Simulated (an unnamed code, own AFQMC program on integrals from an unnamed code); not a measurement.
# HBrF (doublet): quantum Monte Carlo beside coupled cluster at distance Br1–H2 along a hydrogen transfer = 1.588 Å, cc-pVTZ

How near does AFQMC come to the top of the ladder for HBrF (doublet)?

The runs use the unnamed code, Gaussian basis, and an in-house AFQMC program on its integrals; all values are calculated; cc-pVTZ, frozen cores.

Plan: CCSD(T) on UHF; PBE (unrestricted); r2SCAN (unrestricted); CCSDT(Q) on UHF; PBE0 (unrestricted); B3LYP (unrestricted); wB97M-V (unrestricted); B2PLYP (unrestricted); Phaseless AFQMC, CISD trial on UHF; Phaseless AFQMC, single-determinant trial on UHF.

**1. What is computed**

The geometry derives from fragments relaxed apart (PBE0/def2-TZVP) and kept rigid, so it is no stationary point. A hydrogen atom is moved between rigid fragments. No spin-orbit coupling is included. The filled d shell of Br may be among the frozen orbitals whatever the setting's name suggests; the logs give the count.

3 atoms, charge 0, spin multiplicity 2.

Atoms are counted from 1 here; the program's logs count them from 0.

Bond lengths: Br1–H2 1.588 Å, H2–F3 1.026 Å. Angles: Br1–H2–F3 180.0°.

**2. CCSD(T) on UHF**

Contents of in.yaml:

```yaml
crystal:
  periodic: [false, false, false]
  atoms:
    - {symbol: Br, position_ang: [0.000000, 0.000000, -1.400667]}
    - {symbol: H, position_ang: [0.000000, 0.000000, 0.187333]}
    - {symbol: F, position_ang: [0.000000, 0.000000, 1.213333]}
basis:
  gaussian: {orbitals: cc-pVTZ}
magnetization: {spin_polarized: true, initial_magnetization: 1}
correlation: {method: ccsd_t, electrons: outside_noble_gas, hamiltonian_folder: ham}
```

Run with:

```console
> dft run in.yaml --threads 1 --pin off --events-out ev --progress --plain --max-ram 24576MiB --backend cuda --devices 0, --max-vram 18GiB
```

The program printed (excerpt; [...] marks lines left out):

```text
Functional definition: HF
  name "HF"
  cite "Fock, Z. Phys. 61, 126 (1930) doi:10.1007/BF01340294"
  parent pbe
[...]
550 factors; integrals over basis functions are off by at most 1.2e-3 eV
[...]
mean field -72721.00719547 eV, -2672.4477223644 hartree, gradient 4.4e-6 eV, S^2 0.759150; 9 other end points of the search recorded, 0 dependent functions left out
determinant -72721.00719547 eV, -2672.4477223644 hartree, with singles and doubles -72732.96021465 eV, -2672.8869877174 hartree
determinant -72720.78443593 eV, -2672.4395361025 hartree, with singles and doubles -72732.83503758 eV, -2672.8823875449 hartree
determinant -72718.73976782 eV, -2672.3643959353 hartree, with singles and doubles -72729.74991303 eV, -2672.7690113088 hartree
determinant -72721.00719547 eV, -2672.4477223644 hartree, with singles and doubles -72732.96674752 eV, -2672.8872277957 hartree
determinant -72720.78443593 eV, -2672.4395361025 hartree, with singles and doubles -72732.83698055 eV, -2672.8824589476 hartree
15 core orbitals not correlated: weight in the atoms' cores, before any rotation towards them, 1.000 or more for the frozen orbitals, at most 0.000 for the correlated occupied ones
reference -72721.00719547 eV, -2672.4477223644 hartree; 8, 7 occupied and 64, 65 virtual orbitals, 550 factors
second order -11.45804182 eV of doubles, -0.00000000 eV of singles
cycle   1  -11.95955373 eV  change   -1.7e-6 eV  update   1.4e-6
perturbative correction -0.35279442 eV, -0.0129649557 hartree
Total energy: -72733.31954362 eV, -2672.9001928133 hartree
```

It took 6.5 s on 1 × NVIDIA H100 80GB HBM3 with 1 thread of AMD EPYC 7R13 (Zen 3), shared host; peak host memory 1.8 GiB.

From the report: ⟨S²⟩ of the determinant 0.759 (pure doublet: 0.75); correlation -12.3123 eV; T1 0.013; largest double amplitude 0.04.

This run also writes the integrals to the folder ham.

**3. PBE (unrestricted)**

in.yaml, as its differences from that of step 2:

```diff
@@ -9,2 +9,3 @@
 magnetization: {spin_polarized: true, initial_magnetization: 1}
-correlation: {method: ccsd_t, electrons: outside_noble_gas, hamiltonian_folder: ham}
+hamiltonian: {xc: {name: PBE}}
+output: {orbitals: {seedname: orbitals}}
```

Run with:

```console
> dft run in.yaml --threads 1 --pin off --events-out ev --progress --plain --max-ram 8192MiB --backend cpu
```

The program printed (excerpt; [...] marks lines left out):

```text
Functional definition: PBE
  name "PBE"
  cite "Perdew, Burke & Ernzerhof, Phys. Rev. Lett. 77, 3865 (1996) doi:10.1103/PhysRevLett.77.3865"
  parent pbe
[...]
580 factors; their error is unknown
[...]
mean field -72766.75541992 eV, -2674.1289386036 hartree, gradient 3.2e-6 eV, S^2 0.751870; 9 other end points of the search recorded, 0 dependent functions left out
reference -72766.75543992 eV, -2674.1289393389 hartree; 23, 22 occupied and 64, 65 virtual orbitals, 580 factors
Total energy: -72766.75543992 eV, -2674.1289393389 hartree
```

Wall time 9 s (1 thread of AMD EPYC 7R13 (Zen 3), shared host); peak memory 1.8 GiB.

From the report: ⟨S²⟩ of the determinant 0.752 (pure doublet: 0.75).

**4. r2SCAN (unrestricted)**

in.yaml, as its differences from that of step 3:

```diff
@@ -9,3 +9,2 @@
 magnetization: {spin_polarized: true, initial_magnetization: 1}
-hamiltonian: {xc: {name: PBE}}
-output: {orbitals: {seedname: orbitals}}
+hamiltonian: {xc: {name: r2SCAN}}
```

The command is unchanged.

The program printed (excerpt; [...] marks lines left out):

```text
Functional definition: r2SCAN
  name "r2SCAN"
  cite "Furness, Kaplan, Ning, Perdew & Sun, J. Phys. Chem. Lett. 11, 8208 (2020) doi:10.1021/acs.jpclett.0c02405"
  cite "Furness, Kaplan, Ning, Perdew & Sun, J. Phys. Chem. Lett. 11, 9248 (2020) doi:10.1021/acs.jpclett.0c03077"
  parent r2scan
[...]
580 factors; their error is unknown
[...]
mean field -72778.21597404 eV, -2674.5501061995 hartree, gradient 9.0e-6 eV, S^2 0.754358; 11 other end points of the search recorded, 0 dependent functions left out
reference -72778.21598042 eV, -2674.5501064338 hartree; 23, 22 occupied and 64, 65 virtual orbitals, 580 factors
Total energy: -72778.21598042 eV, -2674.5501064338 hartree
```

Wall time 26 s (1 thread of AMD EPYC 7R13 (Zen 3), shared host); peak memory 1.8 GiB.

From the report: ⟨S²⟩ of the determinant 0.754 (pure doublet: 0.75).

**5. CCSDT(Q) on UHF**

in.yaml, as its differences from that of step 4:

```diff
@@ -9,2 +9,2 @@
 magnetization: {spin_polarized: true, initial_magnetization: 1}
-hamiltonian: {xc: {name: r2SCAN}}
+correlation: {method: ccsdt_q, electrons: outside_noble_gas}
```

Run with:

```console
> dft run in.yaml --threads 1 --pin off --events-out ev --progress --plain --max-ram 24576MiB --backend cuda --devices 0, --max-vram 18GiB
```

The program printed (excerpt; [...] marks lines left out):

```text
Functional definition: HF
  name "HF"
  cite "Fock, Z. Phys. 61, 126 (1930) doi:10.1007/BF01340294"
  parent pbe
[...]
983 factors; integrals over basis functions are off by at most 2.6e-7 eV
[...]
mean field -72721.00722450 eV, -2672.4477234314 hartree, gradient 4.6e-6 eV, S^2 0.759150; 8 other end points of the search recorded, 0 dependent functions left out
determinant -72721.00722450 eV, -2672.4477234314 hartree, with singles and doubles -72732.96028929 eV, -2672.8869904604 hartree
determinant -72720.78447268 eV, -2672.4395374530 hartree, with singles and doubles -72732.83512357 eV, -2672.8823907050 hartree
determinant -72718.73979643 eV, -2672.3643969865 hartree, with singles and doubles -72729.74998256 eV, -2672.7690138641 hartree
determinant -72721.00722450 eV, -2672.4477234314 hartree, with singles and doubles -72732.96679024 eV, -2672.8872293658 hartree
determinant -72720.78447268 eV, -2672.4395374530 hartree, with singles and doubles -72732.83703341 eV, -2672.8824608904 hartree
15 core orbitals not correlated: weight in the atoms' cores, before any rotation towards them, 1.000 or more for the frozen orbitals, at most 0.000 for the correlated occupied ones
reference -72721.00722450 eV, -2672.4477234314 hartree; 8, 7 occupied and 64, 65 virtual orbitals, 983 factors
second order -11.45809079 eV of doubles, -0.00000000 eV of singles
cycle   1  -11.68375856 eV  change   -2.3e-1 eV  update   7.5e-2
[...]
cycle  17  -12.32929603 eV  change   -2.0e-7 eV  update   1.3e-6
perturbative correction -0.01335728 eV, -0.0004908709 hartree
Total energy: -72733.34987781 eV, -2672.9013075744 hartree
```

Wall time 33 s (1 × NVIDIA H100 80GB HBM3 with 1 thread of AMD EPYC 7R13 (Zen 3), shared host); peak host memory 1.8 GiB.

From the report: ⟨S²⟩ of the determinant 0.759 (pure doublet: 0.75); correlation -12.3427 eV; T1 0.014; largest double amplitude 0.04.

**6. PBE0 (unrestricted)**

in.yaml, as its differences from that of step 5:

```diff
@@ -9,2 +9,3 @@
 magnetization: {spin_polarized: true, initial_magnetization: 1}
-correlation: {method: ccsdt_q, electrons: outside_noble_gas}
+hamiltonian: {xc: {name: PBE0}}
+output: {orbitals: {seedname: orbitals}}
```

Run with:

```console
> dft run in.yaml --threads 1 --pin off --events-out ev --progress --plain --max-ram 8192MiB --backend cpu
```

The program printed:

```text
Functional definition: PBE0
  name "PBE0"
  cite "Adamo & Barone, J. Chem. Phys. 110, 6158 (1999) doi:10.1063/1.478522"
  cite "Perdew, Burke & Ernzerhof, Phys. Rev. Lett. 77, 3865 (1996) doi:10.1103/PhysRevLett.77.3865"
  parent pbe
  parameter a = 0.25
  parameter kappa = 0.804
  parameter beta = 0.06672455060314922
  exchange = (1 - a)*pbe_x(kappa = kappa, mu = beta*pi^2/3) + a*exact_x
  correlation = pbe_c(beta = beta)
619 factors; their error is unknown
mean field evaluation 1: about -72766.2759 eV, gradient 2.8e1 eV
mean field evaluation 2: about -72746.9175 eV, gradient 7.4e1 eV
mean field evaluation 4: about -72768.7463 eV, gradient 1.9e0 eV
mean field evaluation 8: about -72768.9814 eV, gradient 2.0e-1 eV
mean field evaluation 16: about -72768.9815 eV, gradient 3.1e-5 eV
mean field evaluation 32: about -72768.9912 eV, gradient 2.8e-5 eV
mean field -72768.99115568 eV, -2674.2111003773 hartree, gradient 9.2e-6 eV, S^2 0.753872; 4 other end points of the search recorded, 0 dependent functions left out
reference -72768.99117048 eV, -2674.2111009215 hartree; 23, 22 occupied and 64, 65 virtual orbitals, 619 factors
Total energy: -72768.99117048 eV, -2674.2111009215 hartree
```

Wall time 10 s (1 thread of AMD EPYC 7R13 (Zen 3), shared host); peak memory 1.8 GiB.

From the report: ⟨S²⟩ of the determinant 0.754 (pure doublet: 0.75).

**7. B3LYP (unrestricted)**

in.yaml, as its differences from that of step 6:

```diff
@@ -9,3 +9,2 @@
 magnetization: {spin_polarized: true, initial_magnetization: 1}
-hamiltonian: {xc: {name: PBE0}}
-output: {orbitals: {seedname: orbitals}}
+hamiltonian: {xc: {name: B3LYP}}
```

The command is unchanged.

The program printed (excerpt; [...] marks lines left out):

```text
Functional definition: B3LYP
  name "B3LYP"
  cite "Stephens, Devlin, Chabalowski & Frisch, J. Phys. Chem. 98, 11623 (1994) doi:10.1021/j100096a001"
  cite "Becke, Phys. Rev. A 38, 3098 (1988) doi:10.1103/PhysRevA.38.3098"
  cite "Lee, Yang & Parr, Phys. Rev. B 37, 785 (1988) doi:10.1103/PhysRevB.37.785"
  cite "Vosko, Wilk & Nusair, Can. J. Phys. 58, 1200 (1980) doi:10.1139/p80-159"
[...]
610 factors; their error is unknown
[...]
mean field -72780.59762371 eV, -2674.6376302105 hartree, gradient 6.3e-6 eV, S^2 0.753211; 7 other end points of the search recorded, 0 dependent functions left out
reference -72780.59777674 eV, -2674.6376358341 hartree; 23, 22 occupied and 64, 65 virtual orbitals, 610 factors
Total energy: -72780.59777674 eV, -2674.6376358341 hartree
```

Run time: 12 s. Hardware: 1 thread of AMD EPYC 7R13 (Zen 3), shared host; peak memory 1.8 GiB.

From the report: ⟨S²⟩ of the determinant 0.753 (pure doublet: 0.75).

(Part 1 of 2 ends here.)
